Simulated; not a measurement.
**ZrH₄ (singlet): PBE, revPBE, r2SCAN, PBE0, B3LYP, wB97M-V over vertical spin and charge gaps and displaced geometries, def2-SVP**

Aim: run ZrH₄ (singlet) with these functionals over vertical spin and charge gaps and displaced geometries, and hold them against the top wave-function level at the same points.

Method: def2-SVP, all electrons in the functionals; program: unnamed code, Gaussian basis.

Plan: PBE, revPBE, r2SCAN, PBE0, B3LYP, wB97M-V, at charge 0, singlet; charge 0, triplet; charge 1, doublet; displaced geometry v1; displaced geometry v2 (not every functional at every point).

20 further runs of the same task are left out: 11 for a known fault of the program, 3 that didn't finish, 6 set aside as unsound or not needed. Runs told in other sessions of the task aren't counted.

### Step 1. The geometry

The geometry is a PBE0/def2-TZVP stationary point (not a proven minimum). No spin-orbit coupling is included. Elements past krypton take def2 core potentials.

5 atoms, charge 0, spin multiplicity 1.

Atoms are counted from 1 here; the program's logs count them from 0.

Bond lengths: Zr1–H2 1.844 Å, Zr1–H3 1.844 Å, Zr1–H4 1.844 Å, Zr1–H5 1.844 Å. Angles: H2–Zr1–H3 109.5°, H2–Zr1–H4 109.5°, H2–Zr1–H5 109.5°, H3–Zr1–H4 109.5°, H3–Zr1–H5 109.5°, H4–Zr1–H5 109.5°.

As a file:

```xyz
5
H4Zr
Zr    0.00000    0.00000    0.00000
H     1.06298    1.06630    1.06434
H    -1.06678   -1.06211    1.06474
H    -1.06231    1.06278   -1.06853
H     1.06610   -1.06697   -1.06055
```

No dispersion term is added; wB97M-V holds VV10 nonlocal correlation. B3LYP takes the VWN-RPA correlation.

The geometry shown and the zero of energy belong to the point charge 0, singlet. The yardstick, RCCSDT(Q), and other wave-function levels (R restricted, U unrestricted, valence and pair active spaces) come from earlier runs.

### Step 2. PBE, charge 0, singlet

File in.yaml:

```yaml
crystal:
  periodic: [false, false, false]
  atoms:
    - {symbol: Zr, position_ang: [0.000000, 0.000000, 0.000000]}
    - {symbol: H, position_ang: [1.062984, 1.066304, 1.064342]}
    - {symbol: H, position_ang: [-1.066778, -1.062111, 1.064739]}
    - {symbol: H, position_ang: [-1.062307, 1.062780, -1.068534]}
    - {symbol: H, position_ang: [1.066101, -1.066973, -1.060547]}
basis:
  gaussian: {orbitals: def2-SVP}
hamiltonian: {xc: {name: PBE}}
output: {orbitals: {seedname: orbitals}}
```

Started as:

```console
$ dft run in.yaml --threads 1 --pin off --events-out ev --progress --plain --max-ram 2393MiB
```

Log:

```text
Functional definition: PBE
  name "PBE"
  cite "Perdew, Burke & Ernzerhof, Phys. Rev. Lett. 77, 3865 (1996) doi:10.1103/PhysRevLett.77.3865"
  parent pbe
  parameter kappa = 0.804
  parameter beta = 0.06672455060314922
  exchange = pbe_x(kappa = kappa, mu = beta*pi^2/3)
  correlation = pbe_c(beta = beta)
510 factors; their error is unknown
mean field evaluation 1: about -1341.3070 eV, gradient 1.6e1 eV
mean field evaluation 2: about -1341.4906 eV, gradient 1.6e1 eV
mean field evaluation 4: about -1342.4801 eV, gradient 1.8e-1 eV
mean field evaluation 8: about -1342.4642 eV, gradient 9.5e-2 eV
mean field -1342.46419487 eV, -49.3346492064 hartree, gradient 2.4e-5 eV, S^2 0.000000; 0 other end points of the search recorded, 0 dependent functions left out
reference -1342.46426825 eV, -49.3346519033 hartree; 8, 8 occupied and 43, 43 virtual orbitals, 510 factors
Total energy: -1342.46426825 eV, -49.3346519033 hartree
```

It took 0.99 s on 1 thread of Arm Neoverse V1, shared host.

### Step 3. PBE, charge 0, triplet

Edit in.yaml of step 2 so:

```diff
@@ -10,2 +10,3 @@
   gaussian: {orbitals: def2-SVP}
+magnetization: {spin_polarized: true, initial_magnetization: 2}
 hamiltonian: {xc: {name: PBE}}
```

Same command.

Log, shortened:

```text
Functional definition: PBE
  name "PBE"
  cite "Perdew, Burke & Ernzerhof, Phys. Rev. Lett. 77, 3865 (1996) doi:10.1103/PhysRevLett.77.3865"
  parent pbe
[...]
510 factors; their error is unknown
[...]
mean field -1339.11693923 eV, -49.2116398308 hartree, gradient 3.2e-6 eV, S^2 2.004859; 9 other end points of the search recorded, 0 dependent functions left out
reference -1339.11701257 eV, -49.2116425259 hartree; 9, 7 occupied and 42, 44 virtual orbitals, 510 factors
Total energy: -1339.11701257 eV, -49.2116425259 hartree
```

It took 25 s on 1 thread of Arm Neoverse V1, shared host.

From the report: ⟨S²⟩ of the determinant 2.005 (pure triplet: 2.00).

From charge 0, singlet: +77.2 kcal/mol.

### Step 4. PBE, charge 1, doublet

Edit in.yaml of step 3 so:

```diff
@@ -10,3 +10,4 @@
   gaussian: {orbitals: def2-SVP}
-magnetization: {spin_polarized: true, initial_magnetization: 2}
+total_charge: 1
+magnetization: {spin_polarized: true, initial_magnetization: 1}
 hamiltonian: {xc: {name: PBE}}
```

The command is unchanged.

Log, shortened:

```text
Functional definition: PBE
  name "PBE"
  cite "Perdew, Burke & Ernzerhof, Phys. Rev. Lett. 77, 3865 (1996) doi:10.1103/PhysRevLett.77.3865"
  parent pbe
[...]
510 factors; their error is unknown
[...]
mean field -1332.12981915 eV, -48.9548679038 hartree, gradient 1.2e-5 eV, S^2 0.756867; 15 other end points of the search recorded, 0 dependent functions left out
reference -1332.12987070 eV, -48.9548697980 hartree; 8, 7 occupied and 43, 44 virtual orbitals, 510 factors
Total energy: -1332.12987070 eV, -48.9548697980 hartree
```

Run time: 18 s. Hardware: 1 thread of Arm Neoverse V1, shared host.

From the report: ⟨S²⟩ of the determinant 0.757 (pure doublet: 0.75).

From charge 0, singlet: +238.3 kcal/mol.

### Step 5. PBE, displaced geometry v1

File in.yaml:

```yaml
crystal:
  periodic: [false, false, false]
  atoms:
    - {symbol: Zr, position_ang: [0.001136, -0.000041, 0.001739]}
    - {symbol: H, position_ang: [1.063287, 1.050120, 1.054928]}
    - {symbol: H, position_ang: [-1.018511, -1.018985, 1.012712]}
    - {symbol: H, position_ang: [-1.116817, 1.043092, -1.090759]}
    - {symbol: H, position_ang: [0.969207, -1.070482, -1.134261]}
basis:
  gaussian: {orbitals: def2-SVP}
hamiltonian: {xc: {name: PBE}}
output: {orbitals: {seedname: orbitals}}
```

Same command.

Log, shortened:

```text
Functional definition: PBE
  name "PBE"
  cite "Perdew, Burke & Ernzerhof, Phys. Rev. Lett. 77, 3865 (1996) doi:10.1103/PhysRevLett.77.3865"
  parent pbe
[...]
510 factors; their error is unknown
[...]
mean field -1342.40097017 eV, -49.3323257415 hartree, gradient 4.4e-5 eV, S^2 0.000000; 0 other end points of the search recorded, 0 dependent functions left out
reference -1342.40104365 eV, -49.3323284422 hartree; 8, 8 occupied and 43, 43 virtual orbitals, 510 factors
Total energy: -1342.40104365 eV, -49.3323284422 hartree
```

Wall time 0.99 s (1 thread of Arm Neoverse V1, shared host).

From charge 0, singlet: +1.5 kcal/mol.

### Step 6. PBE, displaced geometry v2

File in.yaml:

```yaml
crystal:
  periodic: [false, false, false]
  atoms:
    - {symbol: Zr, position_ang: [0.003878, 0.002047, 0.000472]}
    - {symbol: H, position_ang: [0.901988, 1.076725, 1.076408]}
    - {symbol: H, position_ang: [-1.151154, -1.084114, 1.068625]}
    - {symbol: H, position_ang: [-1.063574, 0.985507, -1.046434]}
    - {symbol: H, position_ang: [0.961775, -1.163379, -1.141330]}
basis:
  gaussian: {orbitals: def2-SVP}
hamiltonian: {xc: {name: PBE}}
output: {orbitals: {seedname: orbitals}}
```

The command is unchanged.

Log, shortened:

```text
Functional definition: PBE
  name "PBE"
  cite "Perdew, Burke & Ernzerhof, Phys. Rev. Lett. 77, 3865 (1996) doi:10.1103/PhysRevLett.77.3865"
  parent pbe
[...]
510 factors; their error is unknown
[...]
mean field -1342.34310153 eV, -49.3301991084 hartree, gradient 7.9e-5 eV, S^2 0.000000; 0 other end points of the search recorded, 0 dependent functions left out
reference -1342.34317502 eV, -49.3302018089 hartree; 8, 8 occupied and 43, 43 virtual orbitals, 510 factors
Total energy: -1342.34317502 eV, -49.3302018089 hartree
```

It took 0.93 s on 1 thread of Arm Neoverse V1, shared host.

From charge 0, singlet: +2.8 kcal/mol.

### Step 7. revPBE, charge 0, singlet

File in.yaml:

```yaml
crystal:
  periodic: [false, false, false]
  atoms:
    - {symbol: Zr, position_ang: [0.000000, 0.000000, 0.000000]}
    - {symbol: H, position_ang: [1.062984, 1.066304, 1.064342]}
    - {symbol: H, position_ang: [-1.066778, -1.062111, 1.064739]}
    - {symbol: H, position_ang: [-1.062307, 1.062780, -1.068534]}
    - {symbol: H, position_ang: [1.066101, -1.066973, -1.060547]}
basis:
  gaussian: {orbitals: def2-SVP}
hamiltonian: {xc: {name: revPBE}}
```

Same command.

Log, shortened:

```text
Functional definition: revPBE
  name "revPBE"
  cite "Zhang & Yang, Phys. Rev. Lett. 80, 890 (1998) doi:10.1103/PhysRevLett.80.890"
  cite "Perdew, Burke & Ernzerhof, Phys. Rev. Lett. 77, 3865 (1996) doi:10.1103/PhysRevLett.77.3865"
[...]
510 factors; their error is unknown
[...]
mean field -1343.76220603 eV, -49.3823502367 hartree, gradient 2.2e-5 eV, S^2 0.000000; 0 other end points of the search recorded, 0 dependent functions left out
reference -1343.76229723 eV, -49.3823535883 hartree; 8, 8 occupied and 43, 43 virtual orbitals, 510 factors
Total energy: -1343.76229723 eV, -49.3823535883 hartree
```

Wall time 1.1 s (1 thread of Arm Neoverse V1, shared host).

### Step 8. revPBE, displaced geometry v2

File in.yaml:

```yaml
crystal:
  periodic: [false, false, false]
  atoms:
    - {symbol: Zr, position_ang: [0.003878, 0.002047, 0.000472]}
    - {symbol: H, position_ang: [0.901988, 1.076725, 1.076408]}
    - {symbol: H, position_ang: [-1.151154, -1.084114, 1.068625]}
    - {symbol: H, position_ang: [-1.063574, 0.985507, -1.046434]}
    - {symbol: H, position_ang: [0.961775, -1.163379, -1.141330]}
basis:
  gaussian: {orbitals: def2-SVP}
hamiltonian: {xc: {name: revPBE}}
```

Same command.

Log, shortened:

```text
Functional definition: revPBE
  name "revPBE"
  cite "Zhang & Yang, Phys. Rev. Lett. 80, 890 (1998) doi:10.1103/PhysRevLett.80.890"
  cite "Perdew, Burke & Ernzerhof, Phys. Rev. Lett. 77, 3865 (1996) doi:10.1103/PhysRevLett.77.3865"
[...]
510 factors; their error is unknown
[...]
mean field -1343.63981811 eV, -49.3778525637 hartree, gradient 6.6e-5 eV, S^2 0.000000; 0 other end points of the search recorded, 0 dependent functions left out
reference -1343.63990944 eV, -49.3778559200 hartree; 8, 8 occupied and 43, 43 virtual orbitals, 510 factors
Total energy: -1343.63990944 eV, -49.3778559200 hartree
```

Run time: 0.91 s. Hardware: 1 thread of Arm Neoverse V1, shared host.

From charge 0, singlet: +2.8 kcal/mol.

### Step 9. r2SCAN, charge 0, singlet

File in.yaml:

```yaml
crystal:
  periodic: [false, false, false]
  atoms:
    - {symbol: Zr, position_ang: [0.000000, 0.000000, 0.000000]}
    - {symbol: H, position_ang: [1.062984, 1.066304, 1.064342]}
    - {symbol: H, position_ang: [-1.066778, -1.062111, 1.064739]}
    - {symbol: H, position_ang: [-1.062307, 1.062780, -1.068534]}
    - {symbol: H, position_ang: [1.066101, -1.066973, -1.060547]}
basis:
  gaussian: {orbitals: def2-SVP}
hamiltonian: {xc: {name: r2SCAN}}
```

Launched as before.

Log, shortened:

```text
Functional definition: r2SCAN
  name "r2SCAN"
  cite "Furness, Kaplan, Ning, Perdew & Sun, J. Phys. Chem. Lett. 11, 8208 (2020) doi:10.1021/acs.jpclett.0c02405"
  cite "Furness, Kaplan, Ning, Perdew & Sun, J. Phys. Chem. Lett. 11, 9248 (2020) doi:10.1021/acs.jpclett.0c03077"
  parent r2scan
[...]
510 factors; their error is unknown
[...]
mean field -1343.00234618 eV, -49.3544259023 hartree, gradient 6.6e-6 eV, S^2 0.000000; 0 other end points of the search recorded, 0 dependent functions left out
reference -1343.00237347 eV, -49.3544269055 hartree; 8, 8 occupied and 43, 43 virtual orbitals, 510 factors
Total energy: -1343.00237347 eV, -49.3544269055 hartree
```

Wall time 2.1 s (1 thread of Arm Neoverse V1, shared host).

### Step 10. r2SCAN, charge 0, triplet

Edit in.yaml of step 9 so:

```diff
@@ -10,2 +10,4 @@
   gaussian: {orbitals: def2-SVP}
+magnetization: {spin_polarized: true, initial_magnetization: 2}
 hamiltonian: {xc: {name: r2SCAN}}
+output: {forces: true}
```

Launched as before.

Log:

```text
Functional definition: r2SCAN
  name "r2SCAN"
  cite "Furness, Kaplan, Ning, Perdew & Sun, J. Phys. Chem. Lett. 11, 8208 (2020) doi:10.1021/acs.jpclett.0c02405"
  cite "Furness, Kaplan, Ning, Perdew & Sun, J. Phys. Chem. Lett. 11, 9248 (2020) doi:10.1021/acs.jpclett.0c03077"
  parent r2scan
  parameter k0 = 0.174
  parameter k1 = 0.065
  parameter a1 = 4.9479
  exchange = r2scan_x(k0 = k0, k1 = k1, a1 = a1)
  correlation = r2scan_c
510 factors; their error is unknown
mean field evaluation 1: about -1338.2818 eV, gradient 1.0e1 eV
mean field evaluation 2: about -1335.3955 eV, gradient 2.0e1 eV
mean field evaluation 4: about -1337.9993 eV, gradient 1.1e1 eV
mean field evaluation 8: about -1339.0053 eV, gradient 5.5e0 eV
mean field evaluation 16: about -1339.4683 eV, gradient 1.1e-2 eV
mean field evaluation 32: about -1339.2768 eV, gradient 9.1e-1 eV
mean field evaluation 64: about -1339.3907 eV, gradient 5.3e-3 eV
mean field evaluation 96: about -1339.1996 eV, gradient 5.1e0 eV
mean field evaluation 128: about -1339.4682 eV, gradient 4.5e-6 eV
mean field evaluation 160: about -1339.3253 eV, gradient 3.5e0 eV
mean field evaluation 192: about -1339.3195 eV, gradient 3.6e0 eV
mean field evaluation 224: about -1339.4682 eV, gradient 5.9e-7 eV
mean field -1339.46823377 eV, -49.2245496667 hartree, gradient 1.7e-6 eV, S^2 2.010768; 13 other end points of the search recorded, 0 dependent functions left out
the calculation of the forces begins
reference -1339.46826649 eV, -49.2245508693 hartree; 9, 7 occupied and 42, 44 virtual orbitals, 510 factors
WARN: the results are in doubt because the forces break the atoms' symmetry
Total energy: -1339.46826649 eV, -49.2245508693 hartree
Atom 0 at     0.000000     0.000000     0.000000 Å, force    -0.000000     0.000000     0.000002 eV/Å
Atom 1 at     1.062984     1.066304     1.064342 Å, force     0.706219     0.337720     0.337873 eV/Å
Atom 2 at    -1.066778    -1.062111     1.064739 Å, force    -0.707421    -0.336391     0.336682 eV/Å
Atom 3 at    -1.062307     1.062780    -1.068534 Å, force    -0.706006     0.336837    -0.339203 eV/Å
Atom 4 at     1.066101    -1.066973    -1.060547 Å, force     0.707208    -0.338165    -0.335355 eV/Å
Dipole moment:    -0.000000     0.000000     0.000000 e Å
In doubt: the forces break the atoms' symmetry
```

Wall time 58 s (1 thread of Arm Neoverse V1, shared host).

From the report: ⟨S²⟩ of the determinant 2.011 (pure triplet: 2.00). The program marks this result as in doubt; its last lines say why.

From charge 0, singlet: +81.5 kcal/mol.

### Step 11. r2SCAN, charge 1, doublet

Edit in.yaml of step 10 so:

```diff
@@ -10,4 +10,4 @@
   gaussian: {orbitals: def2-SVP}
-magnetization: {spin_polarized: true, initial_magnetization: 2}
+total_charge: 1
+magnetization: {spin_polarized: true, initial_magnetization: 1}
 hamiltonian: {xc: {name: r2SCAN}}
-output: {forces: true}
```

Launched as before.

Log, shortened:

```text
Functional definition: r2SCAN
  name "r2SCAN"
  cite "Furness, Kaplan, Ning, Perdew & Sun, J. Phys. Chem. Lett. 11, 8208 (2020) doi:10.1021/acs.jpclett.0c02405"
  cite "Furness, Kaplan, Ning, Perdew & Sun, J. Phys. Chem. Lett. 11, 9248 (2020) doi:10.1021/acs.jpclett.0c03077"
  parent r2scan
[...]
510 factors; their error is unknown
[...]
mean field -1332.45132758 eV, -48.9666831205 hartree, gradient 1.1e-5 eV, S^2 0.767407; 15 other end points of the search recorded, 0 dependent functions left out
reference -1332.45134263 eV, -48.9666836736 hartree; 8, 7 occupied and 43, 44 virtual orbitals, 510 factors
Total energy: -1332.45134263 eV, -48.9666836736 hartree
```

It took 34 s on 1 thread of Arm Neoverse V1, shared host.

From the report: ⟨S²⟩ of the determinant 0.767 (pure doublet: 0.75).

From charge 0, singlet: +243.3 kcal/mol.

### Step 12. r2SCAN, displaced geometry v1

File in.yaml:

```yaml
crystal:
  periodic: [false, false, false]
  atoms:
    - {symbol: Zr, position_ang: [0.001136, -0.000041, 0.001739]}
    - {symbol: H, position_ang: [1.063287, 1.050120, 1.054928]}
    - {symbol: H, position_ang: [-1.018511, -1.018985, 1.012712]}
    - {symbol: H, position_ang: [-1.116817, 1.043092, -1.090759]}
    - {symbol: H, position_ang: [0.969207, -1.070482, -1.134261]}
basis:
  gaussian: {orbitals: def2-SVP}
hamiltonian: {xc: {name: r2SCAN}}
```

The command is unchanged.

Log, shortened:

```text
Functional definition: r2SCAN
  name "r2SCAN"
  cite "Furness, Kaplan, Ning, Perdew & Sun, J. Phys. Chem. Lett. 11, 8208 (2020) doi:10.1021/acs.jpclett.0c02405"
  cite "Furness, Kaplan, Ning, Perdew & Sun, J. Phys. Chem. Lett. 11, 9248 (2020) doi:10.1021/acs.jpclett.0c03077"
  parent r2scan
[...]
510 factors; their error is unknown
[...]
mean field -1342.94185905 eV, -49.3522030412 hartree, gradient 8.1e-5 eV, S^2 0.000000; 0 other end points of the search recorded, 0 dependent functions left out
reference -1342.94188634 eV, -49.3522040442 hartree; 8, 8 occupied and 43, 43 virtual orbitals, 510 factors
Total energy: -1342.94188634 eV, -49.3522040442 hartree
```

Wall time 2 s (1 thread of Arm Neoverse V1, shared host).

From charge 0, singlet: +1.4 kcal/mol.

[end of part 1 of 3]
